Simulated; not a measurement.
# SnS: the cost of one run

Program: an electronic-structure code. Level of theory: DFT PBE+D3(BJ), scalar-relativistic, plane waves, PAW. These are calculated values, not measurements.

5 further runs of the same task are left out: 2 that didn't finish, 3 set aside as unsound or not needed.

### Step 1. The structure to begin with

Symmetry: Fm-3m, No. 225, cubic system. Conventional cell: a = 5.768 Å, b = 5.768 Å, c = 5.768 Å, α = 90.00°, β = 90.00°, γ = 90.00°. Sn (site symmetry m-3m) is surrounded by 6 S at 2.88 Å. S (site symmetry m-3m) has 6 Sn at 2.88 Å as nearest neighbours.

Coordinates:

```
Sn S
1.0
     5.76826    0.00000    0.00000
     0.00000   -5.76826    0.00000
     0.00000    0.00000   -5.76826
Sn S
4 4
Direct
  0.50000 0.00000 0.00000
  0.00000 0.50000 0.00000
  0.00000 0.00000 0.50000
  0.50000 0.50000 0.50000
  0.00000 0.00000 0.00000
  0.50000 0.50000 0.00000
  0.50000 0.00000 0.50000
  0.00000 0.50000 0.50000
```

It is built from the cell relaxed beforehand with the same method (23.99 Å³/atom).

### Step 2. Zero of the scan

Input file input.yaml:

```yaml
crystal:
  lattice:
    - [5.7682646813, 0.0, 0.0]
    - [0.0, -5.7682646813, 0.0]
    - [0.0, 0.0, -5.7682646813]
  atoms:
    - { symbol: Sn, position: [0.5, 0.0, 0.0] }
    - { symbol: Sn, position: [0.0, 0.5, 0.0] }
    - { symbol: Sn, position: [0.0, 0.0, 0.5] }
    - { symbol: Sn, position: [0.5, 0.5, 0.5] }
    - { symbol: S, position: [0.0, 0.0, 0.0] }
    - { symbol: S, position: [0.5, 0.5, 0.0] }
    - { symbol: S, position: [0.5, 0.0, 0.5] }
    - { symbol: S, position: [0.0, 0.5, 0.5] }
basis:
  ecutwfc: 420
kpoints:
  mp_grid: { grid: [6, 6, 6] }
hamiltonian:
  xc: pbe
  dispersion: d3bj
scf:
  occupations: { method: gaussian, width: 0.05 }
output:
  forces: true
  stress: true
  eigenvalues: true
```

Launch:

```
> dft run input.yaml --threads 2 --pin off --max-ram 5120MiB --backend cpu --events-out ev --progress --plain --runs-dir out
```

What time and memory should one allow on 2 threads of Arm Neoverse V2, shared host?

About 4.5 s, with a peak of 0.51 GiB.
